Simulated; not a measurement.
Crystal: CuO2.

```
Cu O
1.0
     1.41261   -5.21075    0.00000
     1.41261    5.21075    0.00000
     0.00000    0.00000    4.34342
Cu O
2 4
Direct
  0.16725 0.83275 0.75000
  0.83275 0.16725 0.25000
  0.78897 0.21103 0.75000
  0.21103 0.78897 0.25000
  0.55149 0.44851 0.75000
  0.44851 0.55149 0.25000
```

The cell comes from a database or a generator and needn't be the stable form of this composition.

| Property | Result |
| --- | --- |
| Program | unnamed code |
| Task | relaxation of cell and atoms |
| Functional | LDA |
| Potentials or basis | built-in PAW |
| Cutoff | 420 eV (not typed: the program's choice for these potentials) |
| k mesh | 10 × 10 × 6 |
| Occupations | fermi-dirac, width 0.05 eV |
| Spin | no spin polarisation |

At the start: volume 10.66 Å³/atom.

**Question.** How do energy, volume and symmetry change on relaxing?

**Answer.** It ends after 20 steps and the volume is 8.77 Å³/atom (-17.7 %); space group Cmcm (No. 63, to 0.05 Å).

Step by step:
```tsv
step	energy change (eV)	largest force (eV/Å)	volume (Å³)
1	0.0000	0.7907	63.94
2	-0.3315	0.3313	58.47
3	-0.4496	0.2460	53.59
4	-0.4614	0.1926	53.44
5	-0.4707	0.0885	53.70
6	-0.4737	0.1345	53.71
7	-0.4828	0.0360	53.24
8	-0.4891	0.0123	52.79
9	-0.4909	0.0341	52.88
10	-0.4980	0.0953	52.70
11	-0.4974	0.0859	52.85
12	-0.4998	0.0164	52.78
13	-0.4990	0.0267	52.88
14	-0.4993	0.0021	52.85
15	-0.4731	0.0039	52.85
16	-0.4761	0.0062	52.61
17	-0.4763	0.0029	52.61
18	-0.4745	0.0027	52.61
19	-0.4746	0.0002	52.60
20	-0.4745	0.0002	52.60
```

Final structure:
```
CELL_PARAMETERS angstrom
1.45711 -4.88015 0.00000
1.45711 4.88015 0.00000
0.00000 0.00000 3.69859
ATOMIC_POSITIONS crystal
Cu 0.15623 0.84377 0.75000
Cu 0.84377 0.15623 0.25000
O 0.79408 0.20592 0.75000
O 0.20592 0.79408 0.25000
O 0.52807 0.47193 0.75000
O 0.47193 0.52807 0.25000
```

Caveat: the volume moved by over 15 %; the plane-wave basis is chosen anew once the cell has moved, so the energies of steps on either side of that aren't comparable; the pressure holds a Pulay correction of +1.4 GPa for the finite cutoff; the run has no spin polarisation; the PAW data sets come from PBE, with cores solved anew for the run's functional, which leaves a small shift of forces and pressure.

Timing: a run of the LDA cell relaxation behind this (6 atoms in its input) took 3.8 min of wall time on 2 threads of Arm Neoverse V1, with a peak memory of 0.52 GiB. Command: `dft run input.yaml --threads 2 --pin off --max-ram 5632MiB --backend cpu --events-out ev --progress --plain --runs-dir out`. The host was shared, and the program was a development build.
